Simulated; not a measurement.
## Molecular dynamics of K₂InAgF₆

The input (input.yaml):

```yaml
crystal:
  lattice:
    - [9.119094, 0.0, 0.0]
    - [0.0, 9.119094, 0.0]
    - [0.0, 0.0, 9.119094]
  atoms:
    - { symbol: K, position: [0.25, 0.25, 0.25] }
    - { symbol: K, position: [0.75, 0.75, 0.75] }
    - { symbol: In, position: [0.0, 0.0, 0.0] }
    - { symbol: Ag, position: [0.5, 0.5, 0.5] }
    - { symbol: F, position: [0.5, 0.5, 0.232807] }
    - { symbol: F, position: [0.767193, 0.5, 0.5] }
    - { symbol: F, position: [0.5, 0.5, 0.767193] }
    - { symbol: F, position: [0.5, 0.232807, 0.5] }
    - { symbol: F, position: [0.5, 0.767193, 0.5] }
    - { symbol: F, position: [0.232807, 0.5, 0.5] }
    - { symbol: K, position: [0.75, 0.75, 0.25] }
    - { symbol: K, position: [0.25, 0.25, 0.75] }
    - { symbol: In, position: [0.5, 0.5, 0.0] }
    - { symbol: Ag, position: [0.0, 0.0, 0.5] }
    - { symbol: F, position: [0.0, 0.0, 0.232807] }
    - { symbol: F, position: [0.267193, 0.0, 0.5] }
    - { symbol: F, position: [0.0, 0.0, 0.767193] }
    - { symbol: F, position: [0.0, 0.732807, 0.5] }
    - { symbol: F, position: [0.0, 0.267193, 0.5] }
    - { symbol: F, position: [0.732807, 0.0, 0.5] }
    - { symbol: K, position: [0.75, 0.25, 0.75] }
    - { symbol: K, position: [0.25, 0.75, 0.25] }
    - { symbol: In, position: [0.5, 0.0, 0.5] }
    - { symbol: Ag, position: [0.0, 0.5, 0.0] }
    - { symbol: F, position: [0.0, 0.5, 0.732807] }
    - { symbol: F, position: [0.267193, 0.5, 0.0] }
    - { symbol: F, position: [0.0, 0.5, 0.267193] }
    - { symbol: F, position: [0.0, 0.232807, 0.0] }
    - { symbol: F, position: [0.0, 0.767193, 0.0] }
    - { symbol: F, position: [0.732807, 0.5, 0.0] }
    - { symbol: K, position: [0.25, 0.75, 0.75] }
    - { symbol: K, position: [0.75, 0.25, 0.25] }
    - { symbol: In, position: [0.0, 0.5, 0.5] }
    - { symbol: Ag, position: [0.5, 0.0, 0.0] }
    - { symbol: F, position: [0.5, 0.0, 0.732807] }
    - { symbol: F, position: [0.767193, 0.0, 0.0] }
    - { symbol: F, position: [0.5, 0.0, 0.267193] }
    - { symbol: F, position: [0.5, 0.732807, 0.0] }
    - { symbol: F, position: [0.5, 0.267193, 0.0] }
    - { symbol: F, position: [0.232807, 0.0, 0.0] }
basis:
  ecutwfc: 420.0
kpoints:
  mp_grid: { grid: [1, 1, 1] }
hamiltonian:
  xc: pbe
scf:
  occupations: { method: fermi_dirac, width: 0.05 }
  lower_state_search: "off"
md:
  timestep: 2
  n_steps: 350
  ensemble: nvt_nose_hoover
  temperature: 1200.0
  initial_velocities: maxwell_boltzmann
  seed: 557334
  nose_hoover: { tau: 100.0, chain_length: 3 }
```

Run as:

```bash
$ dft run input.yaml --threads 2 --pin off --max-ram 5120MiB --backend cpu --events-out ev --progress --plain --runs-dir out
```

It starts from an unrelaxed structure (largest force component 0.13 eV/Å).

Output, in part (step lines):

```
md step     0: t =     0.00 fs  T =  1200.0 K  F+E_penalty+E_count = -84483.24078759 eV  E_kin = 6.049368 eV  conserved = -84477.19141964 eV  (9 SCF iters)
md step     1: t =     2.00 fs  T =  1194.4 K  F+E_penalty+E_count = -84483.21229098 eV  E_kin = 6.021067 eV  conserved = -84477.19122673 eV  (9 SCF iters)
md step     2: t =     4.00 fs  T =  1176.0 K  F+E_penalty+E_count = -84483.11915346 eV  E_kin = 5.928363 eV  conserved = -84477.19082428 eV  (9 SCF iters)
md step     3: t =     6.00 fs  T =  1146.1 K  F+E_penalty+E_count = -84482.96790203 eV  E_kin = 5.777899 eV  conserved = -84477.19016720 eV  (8 SCF iters)
md step     4: t =     8.00 fs  T =  1107.0 K  F+E_penalty+E_count = -84482.76931448 eV  E_kin = 5.580582 eV  conserved = -84477.18922995 eV  (8 SCF iters)
md step     5: t =    10.00 fs  T =  1061.6 K  F+E_penalty+E_count = -84482.53860008 eV  E_kin = 5.351706 eV  conserved = -84477.18805438 eV  (6 SCF iters)
md step     6: t =    12.00 fs  T =  1013.7 K  F+E_penalty+E_count = -84482.29459583 eV  E_kin = 5.110096 eV  conserved = -84477.18677898 eV  (4 SCF iters)
md step     7: t =    14.00 fs  T =   967.2 K  F+E_penalty+E_count = -84482.05758342 eV  E_kin = 4.875931 eV  conserved = -84477.18562089 eV  (4 SCF iters)
[... lines left out ...]
```

The steps, from the saved trajectory:

```
time (fs)  T (K)  potential energy less start (eV)  conserved less start (meV/atom)
        0   1200                             0.000                             0.00
       22    849                             1.791                             0.15
       44    621                             3.057                             0.12
       66    652                             3.119                             0.10
       88    749                             3.059                             0.12
      110    687                             3.747                             0.13
      132    868                             3.143                             0.13
      154   1039                             2.614                             0.12
      176    987                             3.173                             0.13
      198    758                             4.616                             0.17
      220   1037                             3.560                             0.08
      242    941                             4.498                             0.24
      264   1104                             4.105                             0.12
      286   1055                             4.775                             0.20
      308   1144                             4.741                             0.20
      330   1173                             4.978                             0.18
      352   1229                             5.048                             0.17
      374   1188                             5.576                             0.21
      396   1349                             5.063                             0.21
      418   1509                             4.504                             0.21
      440   1539                             4.425                             0.25
      462   1544                             4.245                             0.16
      484   1199                             5.704                             0.31
      506   1408                             4.300                             0.22
      528   1426                             3.734                             0.14
      550   1013                             5.361                             0.28
      572   1144                             4.396                             0.15
      594   1036                             4.713                             0.18
      616   1084                             4.336                             0.15
      638    930                             5.046                             0.17
      660   1028                             4.581                             0.13
      682    978                             4.961                             0.21
```

The run went to its last step. The conserved energy stayed within 0.33 meV per atom of its start (net change 0.11 meV per atom), so the integration is sound. A run of 0.7 ps of so small a system gives no equilibrium averages. Limits of this set-up: coarse k mesh.

Mean squared displacements from the first frame to the last, about the centre of mass: K 0.44 Å², In 0.07 Å², Ag 0.80 Å², F 0.82 Å².

Last frame:

```xyz
40
Lattice="9.1191 0.0000 0.0000 0.0000 9.1191 0.0000 0.0000 0.0000 9.1191" Properties=species:S:1:pos:R:3
K 1.902 2.604 2.211
K 6.736 7.252 6.736
In 0.101 -0.001 0.291
Ag 5.308 4.346 5.256
F 4.183 4.808 2.162
F 7.105 3.423 4.582
F 5.174 4.530 7.280
F 4.370 2.080 4.421
F 5.071 7.023 4.362
F 1.696 5.180 4.596
K 6.724 7.061 2.156
K 2.463 3.106 6.580
In 4.636 4.788 0.119
Ag 0.238 -0.888 4.108
F -0.354 0.211 2.268
F 2.399 -0.281 4.077
F 0.799 -0.135 6.835
F -1.086 6.494 4.433
F 0.771 2.427 4.746
F 6.628 0.165 4.327
K 7.930 1.794 6.476
K 2.616 6.455 2.161
In 4.433 0.015 4.422
Ag -0.369 4.963 -0.153
F -0.178 4.722 6.676
F 2.467 5.111 0.040
F -0.200 4.526 2.480
F 1.784 1.122 -0.267
F -1.246 7.464 0.049
F 6.545 4.889 0.766
K 2.228 6.926 7.294
K 6.538 2.189 1.961
In -0.242 4.506 4.522
Ag 3.724 0.139 0.051
F 4.724 0.020 6.510
F 8.036 1.520 0.046
F 4.850 -0.335 2.416
F 4.731 6.856 -0.513
F 4.136 2.672 -0.115
F 1.582 -1.371 0.397
```

Time of the run: 16 min on 2 threads of Intel(R) Xeon(R) Platinum 8488C (Sapphire Rapids), with other jobs on the host, peak memory 0.98 GiB.
